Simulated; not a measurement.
# EuCd2Sb2 (P-3m1): equation of state with a fit in Python

A script is to give an equation of state with a fit; the system is EuCd2Sb2 (P-3m1).

All numbers are computed with the Python package of the program. Level of theory: DFT PBEsol, plane waves, PAW.

### 1 Starting point

Symmetry: P-3m1, No. 164, trigonal system. The conventional cell has a = 4.744 Å, b = 4.744 Å, c = 7.705 Å, α = 90.00°, β = 90.00°, γ = 120.00°. Eu (site symmetry -3m) is surrounded by 6 Sb at 3.33 Å. Cd (site symmetry 3m) is surrounded by 4 Sb at 2.89 to 3.00 Å. Sb (site symmetry 3m) is surrounded by 4 Cd at 2.89 to 3.00 Å.

No structure file is read: the coordinates are typed or built in the script.

### 2 Script

The input, eucd2sb2.py:

```python
"""Bulk modulus of EuCd2Sb2 from an E(V) curve."""

import dft as az
import numpy as np

VECTORS = np.array([
    [4.74392, 0.0, 0.0],
    [-2.37196, 4.10836, 0.0],
    [0.0, 0.0, 7.70452],
])
SITES = [
    ("Eu", (0.0, 0.0, 0.0), 4.9),
    ("Cd", (2 / 3, 1 / 3, 0.3653), 0.0),
    ("Cd", (1 / 3, 2 / 3, 0.6347), 0.0),
    ("Sb", (2 / 3, 1 / 3, 0.75441), 0.0),
    ("Sb", (1 / 3, 2 / 3, 0.24559), 0.0),
]


def make_crystal(cell):
    crystal = az.Crystal(lattice=az.Lattice.of(cell))
    for symbol, position, moment in SITES:
        crystal = crystal.atom(symbol, position, moment=moment or None)
    return crystal


def main() -> None:
    # scale the volume, keep shape and fractions
    volumes, energies = [], []
    for scale in np.linspace(0.9, 1.1, 9):
        cell = VECTORS * scale ** (1 / 3)
        setup = make_crystal(cell).calculation()
        setup = setup.functional("pbesol")
        setup = setup.basis(510)
        setup = setup.occupations("fermi_dirac", width=0.15)
        setup = setup.spin("collinear").scf(tolerance=1e-10)
        setup = setup.kpoints(7, 7, 4)
        data = setup.run(threads=1, pin="off").report
        volumes.append(abs(np.linalg.det(cell)) / len(SITES))
        energies.append(data["free_energy_ev"] / len(SITES))
        print(f"V = {volumes[-1]:8.4f} A^3/atom  F = {energies[-1]:.5f} eV/atom")

    # third-order Birch-Murnaghan: a cubic in V^(-2/3)
    x = np.array(volumes) ** (-2 / 3)
    poly = np.polynomial.Polynomial.fit(x, energies, 3).convert()
    roots = poly.deriv().roots()
    x0 = min((r.real for r in roots if abs(r.imag) < 1e-9 and poly.deriv(2)(r.real) > 0), key=lambda r: abs(r - x.mean()))
    v0 = x0 ** -1.5
    b0 = 4 / 9 * poly.deriv(2)(x0) * v0 ** (-7 / 3) * 160.21766
    b1 = 4 + 2 / 3 * x0 * poly.deriv(3)(x0) / poly.deriv(2)(x0)
    print(f"V0 = {v0:.4f} A^3/atom, B0 = {b0:.1f} GPa, dB/dP = {b1:.2f}")


if __name__ == "__main__":
    main()
```

### 3 The calls as engine input

The engine receives this input (first run):

```yaml
crystal:
  lattice:
    - [4.580204401418339, 0.0, 0.0]
    - [-2.2901022007091694, 3.966577968138385, 0.0]
    - [0.0, 0.0, 7.438632273481766]
  atoms:
    - { symbol: Eu, position: [0.0, 0.0, 0.0], spin: 4.9 }
    - { symbol: Cd, position: [0.6666666666666666, 0.3333333333333333, 0.3653] }
    - { symbol: Cd, position: [0.3333333333333333, 0.6666666666666666, 0.6347] }
    - { symbol: Sb, position: [0.6666666666666666, 0.3333333333333333, 0.75441] }
    - { symbol: Sb, position: [0.3333333333333333, 0.6666666666666666, 0.24559] }
basis:
  ecutwfc: 510.0
kpoints:
  mp_grid:
    grid: [7, 7, 4]
hamiltonian:
  xc: pbesol
magnetization:
  spin_polarized: true
scf:
  convergence:
    dr2_threshold: 1.0e-10
  occupations:
    method: fermi_dirac
    width: 0.15
```

### 4 The run

Started as:

```console
$ python eucd2sb2.py
```

Output:

```text
DeckWarning: crystal.lattice, of which some number shows no typed digit to judge by, misses the space group found at crystal.symmetry.tolerance 1.0e-5 by more than rounding, which is why this is a warning: the operation that it misses by the most changes a squared length by the fraction 2.01e-6, and from 1e-6 on that [...]
DeckWarning: where an SCF of this run starts from atoms to list the orders of its open shells, Eu (site 0, from 0) starts with 6.32 μB on its 4f shell, in the place of the 4.90 μB that the deck gives it: an open f shell starts with all that it can hold by Hund's first rule. To start from spheres of the given moment, type scf.initial_density.shell_occupations: []
V =  27.0286 A^3/atom  F = -7570.23853 eV/atom
V =  27.7794 A^3/atom  F = -7570.24961 eV/atom
V =  28.5302 A^3/atom  F = -7570.25361 eV/atom
V =  29.2810 A^3/atom  F = -7570.25152 eV/atom
V =  30.0318 A^3/atom  F = -7570.24417 eV/atom
V =  30.7826 A^3/atom  F = -7570.23229 eV/atom
V =  31.5334 A^3/atom  F = -7570.21651 eV/atom
V =  32.2842 A^3/atom  F = -7570.19736 eV/atom
V =  33.0350 A^3/atom  F = -7570.17531 eV/atom
V0 = 28.6305 A^3/atom, B0 = 48.5 GPa, dB/dP = 4.67
```

(Warnings from the package without file and line, shortened, repeats left out.)

Wall time 8.4 min (1 thread of Arm Neoverse V2, shared host); peak memory 0.91 GiB.

### 5 Inputs of later runs

The engine's inputs for some of the other runs:

Run 3, against run 1:

```diff
@@ -3,3 +3,3 @@
-    - [4.580204401418339, 0.0, 0.0]
-    - [-2.2901022007091694, 3.966577968138385, 0.0]
-    - [0.0, 0.0, 7.438632273481766]
+    - [4.6634990400941545, 0.0, 0.0]
+    - [-2.3317495200470773, 4.038713324921419, 0.0]
+    - [0.0, 0.0, 7.573909683212662]
```

Run 7, against run 1:

```diff
@@ -3,3 +3,3 @@
-    - [4.580204401418339, 0.0, 0.0]
-    - [-2.2901022007091694, 3.966577968138385, 0.0]
-    - [0.0, 0.0, 7.438632273481766]
+    - [4.82170300502112, 0.0, 0.0]
+    - [-2.41085150251056, 4.175722136483872, 0.0]
+    - [0.0, 0.0, 7.8308460590071745]
```

Run 9, against run 1:

```diff
@@ -3,3 +3,3 @@
-    - [4.580204401418339, 0.0, 0.0]
-    - [-2.2901022007091694, 3.966577968138385, 0.0]
-    - [0.0, 0.0, 7.438632273481766]
+    - [4.89705428531577, 0.0, 0.0]
+    - [-2.448527142657885, 4.2409783351363215, 0.0]
+    - [0.0, 0.0, 7.95322279513589]
```

### 6 The runs side by side

The 9 runs, in the order started:

```
run  volume (Å³/atom)  energy from run 3 (meV/atom)  moment (μB/cell)  SCF cycles  CPU time (s)
  1            27.029                         15.08              6.92          17            50
  2            27.779                          4.00              6.92          17            51
  3            28.530                          0.00              6.92          16            49
  4            29.281                          2.09              6.91          17            53
  5            30.032                          9.44              6.91          17            54
  6            30.783                         21.32              6.91          18            57
  7            31.533                         37.11              6.91          18            58
  8            32.284                         56.25              6.91          18            60
  9            33.035                         78.30              6.90          18            66
```

Energies are free energies F = E - TS of the smeared occupations. 

### 7 Results

| quantity | value |
| --- | --- |
| runs compared | 9 |
| range of energy | 78.30 meV/atom |
| lowest point, volume (Å³/atom) | 28.530 |
| equilibrium volume (fit) | 28.63 Å³/atom |
| bulk modulus (fit) | 49 GPa |

In words: A third-order Birch-Murnaghan fit through the 9 points has its minimum at 28.63 Å³ an atom, 4.7 % below the typed cell, with a bulk modulus of 49 GPa and dB/dP = 4.7. From that minimum the energy rises by 15.1 meV an atom on the compressed side and 78.4 meV on the expanded side. Open f shells: without a Hubbard U, without spin-orbit coupling; the state reached hangs on the start and needn't be the lowest. Shape and fractional positions are held along the curve, so the bulk modulus is an upper value where they are free to relax. A Fermi-Dirac width this large means warm electrons, whose thermal share enters the free energy. The structure comes from a database of computed cells and needn't be a stable or known phase.
